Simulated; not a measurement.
AlInSb2: equation of state with PBEsol

The system is AlInSb2.

```xyz
4
Lattice="4.5062 0.0000 0.0000 0.0000 4.5062 0.0000 0.0000 0.0000 6.3488" Properties=species:S:1:pos:R:3 pbc="T T T"
Sb    2.2531    0.0000    4.8672
Sb    0.0000    2.2531    1.4816
In    2.2531    2.2531    3.1744
Al    0.0000    0.0000    0.0000
```

The cell comes from a database or a generator and needn't be the stable form of this composition.

```
Program             : unnamed code
Task                : equation of state
Functional          : PBEsol
Potentials or basis : all-electron LAPW, scalar-relativistic
Basis error allowed : 0.001 eV/atom
k mesh              : 6 × 6 × 4
Occupations         : fermi-dirac, width 0.05 eV
Spin                : no spin polarisation
```

| Quantity | Value |
| --- | --- |
| Equilibrium volume | 31.72 Å³/atom |
| Bulk modulus at fixed shape and positions | 48 GPa |
| Pressure derivative of the bulk modulus | 5.1 |

Energy against volume, from the lowest point:
| volume (Å³/atom) | energy (meV/atom) |
| --- | --- |
| 30.295 | 10.46 |
| 30.940 | 2.96 |
| 31.584 | 0.00 |
| 32.229 | 1.09 |
| 32.874 | 5.77 |
| 33.518 | 13.61 |
| 34.163 | 24.20 |

All runs of the series together: 5.8 min on 2 threads of Arm Neoverse V1, with other jobs on the host.

Caveat: the cell was scaled at fixed shape and fractional positions, which overstates the stiffness of a crystal with free parameters, most of all of layers and chains. Spin-orbit coupling is left out, which matters for the levels of Sb.
